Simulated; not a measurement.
# SiC with one C vacancy: a line through a two-coordinate scan, part 2 of 3

How does the energy of SiC with one C vacancy (15 atoms in the cell, cell charge +4) vary with shift of C9 across the path, along [1 0 -1], at path of C9 from its site (0) to the vacancy (1), 3.081 Å = −0.125?

DFT PBEsol, scalar-relativistic, plane waves, PAW.

### 4 Changed: dispersion d4

The COD entry's cell or inner coordinates are ideal or old and differ from later refinements, so a difference from it is no clean test against experiment.

input.yaml

```yaml
crystal:
  lattice:
    - [4.3568001662, 0.0, -4.3568001662]
    - [0.0, 4.3568001662, -4.3568001662]
    - [4.3568001662, 4.3568001662, 0.0]
  atoms:
    - { symbol: Si, position: [0.5, 0.0, 0.0] }
    - { symbol: Si, position: [0.5, 0.0, 0.5] }
    - { symbol: Si, position: [0.5, 0.5, 0.0] }
    - { symbol: Si, position: [0.5, 0.5, 0.5] }
    - { symbol: Si, position: [1.0, 0.0, 0.0] }
    - { symbol: Si, position: [1.0, 0.0, 0.5] }
    - { symbol: Si, position: [1.0, 0.5, 0.0] }
    - { symbol: Si, position: [1.0, 0.5, 0.5] }
    - { symbol: C, position: [0.0438502164, 0.2061497836, 0.6875] }
    - { symbol: C, position: [0.125, 0.625, 0.125] }
    - { symbol: C, position: [0.125, 0.625, 0.625] }
    - { symbol: C, position: [0.625, 0.125, 0.125] }
    - { symbol: C, position: [0.625, 0.125, 0.625] }
    - { symbol: C, position: [0.625, 0.625, 0.125] }
    - { symbol: C, position: [0.625, 0.625, 0.625] }
total_charge: 4
basis:
  ecutwfc: 420
kpoints:
  mp_grid: { grid: [6, 6, 6] }
hamiltonian:
  xc: pbesol
  pseudopotentials: { kind: paw, paw: { folder: soft_1 } }
  dispersion: d4
scf:
  occupations: { method: gaussian, width: 0.05 }
output:
  forces: true
  eigenvalues: true
  stress: true
```

The run is started by

```console
$ dft run input.yaml --threads 4 --pin off --max-ram 8192MiB --backend cpu --events-out ev --progress --plain --runs-dir out
```

What it wrote:

```text
Warning: <dir> the record states the generating functional pbe (its physics header spells it `PBE`), which answers neither for hamiltonian.xc's functional nor for the pbesol family's — results may be inconsistent (PPs are generated against a specific XC)
Warning: <dir> the record states the generating functional pbe (its physics header spells it `PBE`), which answers neither for hamiltonian.xc's functional nor for the pbesol family's — results may be inconsistent (PPs are generated against a specific XC)
Warning: RAYON_NUM_THREADS=4 ignored (pool sized by the plan → 4); use --threads N
Engine: dft, x86_64-unknown-linux-gnu
Pseudopotentials: kind: paw
Pseudopotential: Si, paw, valence charge 4, recommended cutoff 420 eV (normal), <dir>
Pseudopotential: C, paw, valence charge 4, recommended cutoff 420 eV (normal), <dir>
Functional definition: PBEsol
  exchange = pbesol_x
  correlation = pbesol_c
Crystal: 15 atoms, lattice volume = 165.399 Å³
Basis set: ecut = 420 eV, 3287 PW (Γ), exchange–correlation on 90×90×90 points (8 copies of the dense FFT grid, shifted against one another)
Bands: 43, of which v1, the nominal top of the filled ones, is band 28 counted from 1 (27 counted from 0)
Symmetry: 1 space group operations
Space group: P1 (ITA 1), of the structure as read, at distance tolerance 5.5e-5 Å
k-points: 112 of 216 (time reversal used)
Non-local potential: Si, projectors of the file, l = 0: 2, l = 1: 2, l = 2: 1
Non-local potential: C, projectors of the file, l = 0: 2, l = 1: 2, l = 2: 1
PAW form: soft (Blöchl's): semilocal exchange-correlation on the pseudo side does not see the compensation charge
PAW frozen core: Si, regenerated for the run's functional, and the local potential with it (the file was generated under x = pbe(κ = 0.804, μ = 0.2195149727645171), c = pbe(β = 0.06672455060314922))
PAW frozen core: C, regenerated for the run's functional, and the local potential with it (the file was generated under x = pbe(κ = 0.804, μ = 0.2195149727645171), c = pbe(β = 0.06672455060314922))
PAW one-centre angular grid: Si, 110 points (default); XC on 64 Gauss nodes
PAW one-centre angular grid: C, 110 points (default); XC on 64 Gauss nodes
Initial density: superposition of atomic densities (chi_scale 0.1, normalization cell, long waves kept (reshape's long-wave potential 0.04 eV rms))
Initial wavefunctions: pseudopotential atomic-orbital guess
Functional: x = pbesol(κ = 0.804, μ = 0.12345679012345678), c = pbesol(β = 0.046)
SCF iter   1: F=—  HF=-6756.701074 eV  |F-HF|=—  |Δ(HF+E_count)|=         —  Δρ=1.76e-1  dr2=8.69e1  ethr=3.10e-3  ⟨swp⟩=6.0  Hψ=23146  notcnv=0  defer=486
preconditioner: auto → Resta (q_TF=auto, 2.278 Å⁻¹)  ε∞=4.3  [insulator: Δε(μ)=0.204 eV  Ē_g=11.956 eV  σ=0.050 eV  W_gap=1.00  n_scr=26 (ndim 8)  ℏωp=21.6 eV  f_vac=0.000  D(μ)=0.00/eV (n_scr^D=0)  ε∞_Penn≈4.3]
SCF iter   2: F=—  HF=-6735.390818 eV  |F-HF|=—  |Δ(HF+E_count)|=    2.13e1  Δρ=4.75e-2  dr2=3.47e0  ethr=3.10e-3  ⟨swp⟩=4.1  Hψ=12682  notcnv=0  defer=1135
preconditioner: auto → Kerker (q_TF=auto, 2.278 Å⁻¹)  [metal: Δε(μ)=0.003 eV  Ē_g=10.726 eV  σ=0.050 eV  W_gap=0.03  n_scr=26 (ndim 8)  ℏωp=21.6 eV  f_vac=0.000  D(μ)=3.58/eV (n_scr^D=14)]
SCF iter   3: F=—  HF=-6734.826739 eV  |F-HF|=—  |Δ(HF+E_count)|=   5.64e-1  Δρ=2.54e-2  dr2=9.78e-1  ethr=3.10e-3  ⟨swp⟩=2.7  Hψ=5994  notcnv=0  defer=1045
SCF iter   4: F=—  HF=-6734.638236 eV  |F-HF|=—  |Δ(HF+E_count)|=   1.89e-1  Δρ=3.37e-3  dr2=2.05e-2  ethr=1.75e-3  ⟨swp⟩=3.1  Hψ=7458  notcnv=0  defer=1047
SCF iter   5: F=—  HF=-6734.637691 eV  |F-HF|=—  |Δ(HF+E_count)|=   5.45e-4  Δρ=7.27e-4  dr2=1.53e-3  ethr=3.66e-5  ⟨swp⟩=2.8  Hψ=7181  notcnv=0  defer=1043
SCF iter   6: F=—  HF=-6734.637577 eV  |F-HF|=—  |Δ(HF+E_count)|=   1.13e-4  Δρ=1.62e-4  dr2=7.74e-5  ethr=2.73e-6  ⟨swp⟩=2.1  Hψ=6630  notcnv=0  defer=1043
SCF iter   7: F=—  HF=-6734.637614 eV  |F-HF|=—  |Δ(HF+E_count)|=   3.70e-5  Δρ=3.45e-5  dr2=4.19e-6  ethr=1.38e-7  ⟨swp⟩=2.4  Hψ=7954  notcnv=0  defer=1043
SCF iter   8: F=—  HF=-6734.637614 eV  |F-HF|=—  |Δ(HF+E_count)|=   5.35e-7  Δρ=9.08e-6  dr2=2.92e-7  ethr=7.48e-9  ⟨swp⟩=2.3  Hψ=6468  notcnv=0  defer=1043
SCF iter   9: F=-6734.637614 eV  HF=-6734.637614 eV  |F-HF|=3.33e-9  |Δ(HF+E_count)|=   2.79e-8  Δρ=1.67e-6  dr2=8.06e-9  ethr=1.79e-10  ⟨swp⟩=17.2  Hψ=35602  notcnv=0
WARN: dispersion: an atom stands within reach of a switch of its C6 between two reference coordination numbers of its element: through that C6 alone, e_disp changes by 0.025 eV or more while the distances to its neighbours run over a stretch of 0.05 Å that contains this geometry (sites counted from 0 in the run's list of atoms or, in a supercell that it derives, in that cell's: here a list of 15) — site 5 (Si): coordination number 3.787 (about 3.26 to 4.32 with every neighbour 0.05 Å farther or nearer), switch near 3.234 between the references 3.667 (weight 1.00) and 2.800 (weight 0.00), e_disp changing by some 0.04 eV. This is how the published method behaves, and the energy and the forces stay consistent. Where you compare this geometry's total energy with another's, compare their components.e_disp too, and, where the geometries are yours to choose, keep both on one side of the switch, which a site's coordination number tells: a relaxation that ends in reach of it can search the other side under relax.adjacent_minimum: search, except where no move that the cell, the constraints and the symmetry allow carries the atom there
SCF 1 converged in 9 iterations: F = -6734.637614 eV  dr2 = 8.06e-9
SCF converged after 9 iterations
Free energy (F): -6734.637614 eV
Harris-Foulkes:  -6734.637614 eV  (|F-HF|=3.33e-9)
Internal energy: -6734.631014 eV  (E = F + TS)
E sigma→0 (E₀):  -6734.634314 eV
Entropy (-TS):   -0.006600 eV (-0.440 meV/atom)
Fermi energy:    8.167778 eV
--- Per-component energies (eV) ---
  E_band       = 158.171398
  E_kinetic    = 891.869015
  E_local      = -789.691408  (includes V_loc(G=0)·N_el)
  E_nonlocal   = 330.688675
  E_hartree    = 266.565547
  E_xc         = -741.580955
  E_vxc        = -745.148058  (∫ρ·V_xc dr)
  E_paw        = -4649.811544  (= ΣΔE_a)
  E_vpaw       = -62.678892  (= ΣTr[D̂ρ^β])
  E_aug_tail   = 0.000377  (compensation charges beyond the density's cutoff)
  E_ewald      = -2040.606229
  E_disp       = -2.464681  (pairwise vdW)
  E_core_change = 0.400189  (= ΣΔE_core)
  E_smearing   = -0.006600  (= −TS)
  E_closure    = -0.000000  (closes the sum)
  E_deformation_potential = 69.343854  (in the stress; not in F)
  Σ components = -6734.637614   (vs F -6734.637614, Δ=0.00e0)
--- Forces (eV/Å), atoms counted from 1 ---
  atom   1  Si     1.21658589    -0.82981869    -0.87648301
  atom   2  Si     0.24234831     0.04133560    -0.48305293
  atom   3  Si     0.22037285     0.09575294     0.13469349
  atom   4  Si    -0.17042116    -0.20732247     0.20358211
  atom   5  Si     2.43887636     0.86175106     4.15723656
  atom   6  Si     0.75699068     1.26430473     0.61739470
  atom   7  Si    -0.98571346     1.25174052    -0.95091714
  atom   8  Si    -6.48974506     3.32371992    -7.81916872
  atom   9  C      4.20715459    -8.30084602     4.23469715
  atom  10  C      0.31832006    -0.15674188    -0.16188369
  atom  11  C      0.31233512     0.29130388    -1.03124976
  atom  12  C     -0.43873509     1.19512533     0.87858887
  atom  13  C     -0.67435371     0.33636972     0.13306973
  atom  14  C      0.01357583    -0.17871202     0.38603648
  atom  15  C     -0.96757926     1.01204524     0.57745247
  max |Σ_I F_I| component: 1.19e-5 eV/Å
--- Stress (GPa, compression-positive) ---
       22.814170      -1.019415       9.675024
       -1.019413      13.907394      -2.121981
        9.675024      -2.121982      23.517849
  P = ⅓ Tr σ = 20.0798 GPa (200.798 kbar)
--- Band table (eV; the first three rows and the last of 112) ---
  k-point 0: bands = ["-6.1777", "-3.2098", "-2.8564", "-2.7737", "-2.1474", "-1.6598", "-1.3826", "0.3911", "0.7632", "0.8218", "1.0140", "1.4219", "1.6845", "1.8144", "4.0075", "5.3724", "5.7431", "5.7793", "6.2856", "6.3272", "6.4958", "7.1797", "7.7598", "7.8593", "7.9414", "8.1562", "8.4904", "8.6041", "8.8918", "10.2453", "10.6950", "11.4259", "12.3058", "12.5888", "12.8348", "13.1676", "13.8115", "13.9190", "14.1248", "14.5334", "14.6423", "14.9235", "15.5589"]
  k-point 1: bands = ["-6.0527", "-3.4008", "-3.0481", "-2.7567", "-2.2309", "-1.8558", "-1.5330", "0.5620", "0.9239", "1.1053", "1.3986", "1.6049", "1.8151", "2.1452", "4.4208", "4.9630", "5.4583", "5.7595", "5.9298", "6.3056", "6.5412", "6.8083", "7.3705", "7.7274", "7.8313", "7.9419", "8.0717", "8.3968", "8.8636", "10.4262", "11.0067", "11.6413", "11.9144", "12.5109", "12.7065", "13.3102", "13.9004", "14.1601", "14.5301", "14.7684", "14.9742", "15.1787", "15.7374"]
  k-point 2: bands = ["-5.6942", "-4.1503", "-3.0949", "-2.6038", "-2.3296", "-2.1955", "-1.8784", "0.7823", "1.1044", "1.6481", "1.8311", "2.2982", "2.7684", "2.8303", "4.2486", "4.6305", "4.7781", "5.7098", "5.9337", "6.1516", "6.3163", "6.4668", "6.6039", "6.8520", "7.3063", "7.6810", "7.8179", "8.2169", "8.7382", "9.7761", "11.3105", "11.6867", "12.2912", "12.4686", "12.6127", "13.5102", "13.8873", "14.2397", "14.6411", "15.0021", "15.4271", "15.9010", "16.2023"]
  k-point 111: bands = ["-5.3332", "-4.7166", "-2.9601", "-2.4458", "-2.3711", "-2.3541", "-2.1364", "0.3485", "1.5638", "2.0258", "2.2115", "2.5653", "2.7079", "3.6087", "4.7493", "4.8750", "4.9753", "5.0491", "5.2255", "5.6024", "5.7661", "6.5307", "6.6828", "6.9713", "7.1043", "7.5269", "7.5771", "7.9362", "8.6291", "9.0310", "11.4125", "11.8287", "12.0439", "12.8805", "12.9927", "13.2596", "13.2670", "13.6874", "14.7627", "15.4730", "16.3463", "16.4423", "16.7573"]
```

Wall time 16 s (4 threads of Intel Xeon Platinum 8488C (Sapphire Rapids), shared host); peak memory 0.94 GiB.

```tsv
run	ending	energy change	pressure (GPa)	gap (eV)	force (eV/Å)	cycles	time
step 3	converged	0	22.1	0.00	10.70	9	16 s
variant	converged	-164.3 meV/atom (offset of the dispersion model)	20.1	0.00	10.69	9	16 s
```

Changing the dispersion term moves the energy by -164.3 meV/atom, and the pressure goes from 22.1 to 20.1 GPa. The dispersion term adds attraction between atoms and pulls the pressure down.

[end of part 2 of 3]
